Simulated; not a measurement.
**Al3Ni2: substituted relatives**

An exercise on one series of results from a longer session: the logs are not shown, and one member is left open.

Computed with an electronic-structure code (DFT PBEsol, scalar-relativistic, plane waves, PAW, unless a step's input says otherwise).

1 further run of the same task is left out (set aside as unsound or not needed).

### The structure to begin with

The structure is trigonal, space group P-3m1 (No. 164). Conventional cell: a = 4.003 Å, b = 4.003 Å, c = 4.859 Å, α = 90.00°, β = 90.00°, γ = 120.00°. Around Al (site symmetry -3m) lie 6 Ni at 2.42 Å. Around Al (site symmetry 3m) lie 5 Ni at 2.42 to 2.52 Å and 3 Al at 2.72 Å. Ni (site symmetry 3m) has 8 Al at 2.42 to 2.52 Å and 3 Ni at 2.71 Å as nearest neighbours.

Coordinates:

```cif
data_structure
_symmetry_space_group_name_H-M 'P-3m1'
_symmetry_Int_Tables_number 164
_cell_length_a 4.0031
_cell_length_b 4.0031
_cell_length_c 4.8595
_cell_angle_alpha 90.000
_cell_angle_beta 90.000
_cell_angle_gamma 120.000
_cell_volume 67.44
loop_
_atom_site_label
_atom_site_type_symbol
_atom_site_symmetry_multiplicity
_atom_site_Wyckoff_symbol
_atom_site_fract_x
_atom_site_fract_y
_atom_site_fract_z
_atom_site_occupancy
Al1 Al 1 a 0.00000 0.00000 0.00000 1
Al2 Al 2 d 0.33333 0.66667 0.64778 1
Ni1 Ni 2 d 0.33333 0.66667 0.14557 1
```

It goes back to an entry of the Materials Project, which need not be the stable form.

This cell was relaxed beforehand with the same method: volume 13.49 Å³/atom, gap on the mesh none (metal).

The first run:

input.yaml reads:

```yaml
crystal:
  lattice:
    - [4.8809891576, 0.0, 0.0]
    - [-2.4404945788, 4.2270606061, 0.0]
    - [0.0, 0.0, 5.9250978474]
  atoms:
    - { symbol: "Y", position: [0.0, 0.0, 0.0] }
    - { symbol: "Y", position: [0.3333333333, 0.6666666667, 0.6477829058] }
    - { symbol: "Y", position: [0.6666666667, 0.3333333333, 0.3522170942] }
    - { symbol: Ni, position: [0.3333333333, 0.6666666667, 0.1455709069], spin: 2.0 }
    - { symbol: Ni, position: [0.6666666667, 0.3333333333, 0.8544290931], spin: 2.0 }
basis:
  ecutwfc: 420
kpoints:
  mp_grid: { grid: [6, 6, 4] }
hamiltonian:
  xc: pbesol
scf:
  occupations: { method: gaussian, width: 0.1 }
  lower_state_search: "off"
output:
  forces: true
  stress: true
  eigenvalues: true
  populations: true
magnetization:
  spin_polarized: true
```

The run is started by

```bash
> dft run input.yaml --threads 1 --pin off --max-ram 2560MiB --backend cpu --events-out ev --progress --plain --runs-dir out
```

Steps of the session up to this table: Quick check of gap, pressure and forces (Y3Ni2); A loose first relaxation (Y3Ni2); Relaxing cell and atoms (Y3Ni2); Probe: one point at the start (Ga3Ni2); The relaxation (Ga3Ni2).

One of the session's tables, all rows but one given; the rest of the session is left out.

It belongs to the step «The crystals compared». Lengths are those of the vectors of the cell that was run:

| swap | volume (Å³/atom) | a (Å) | b (Å) | c (Å) | ΔH_f (eV/atom) |
| --- | --- | --- | --- | --- | --- |
| none | 13.49 | 4.003 | 4.003 | 4.859 | -0.620 |
| Ni → Pd | 15.78 | 4.207 | 4.207 | 5.146 | -0.786 |
| Al → B, Ni → Pt | 10.57 | 3.173 | 3.173 | 6.061 | 0.197 |
| Al → Y | 21.89 | 4.672 | 4.672 | 5.789 | -0.248 |
| Al → Ga | ? | ? | ? | ? | ? |

Q: Estimate the row for Al → Ga from the others.

**Answer.** volume (Å³/atom): 13.50; a (Å): 4.009; b (Å): 4.009; c (Å): 4.848; ΔH_f (eV/atom): -0.454. In the column «volume (Å³/atom)» it lies between none (13.49) and Ni → Pd (15.78).

Lengths are those of the computed cell. ΔH_f is taken against the elements in their standard states, computed with the same functional; temperature and zero-point motion are left out. Rows of earlier swaps come from the sessions before.

To keep in mind: Warnings in the runs' records: seeded moment not kept.

Wall-clock times with 5 atoms in the input: PBEsol single point (2 runs), 17 to 24 s each; PBEsol cell relaxation (6 runs), 22 to 87 s each. They ran on one thread of Arm Neoverse V2 or virtual AMD Turin (Zen 5). The times give a sense of scale, and aren't a controlled comparison. The hosts were shared with other jobs. The program was a development build.
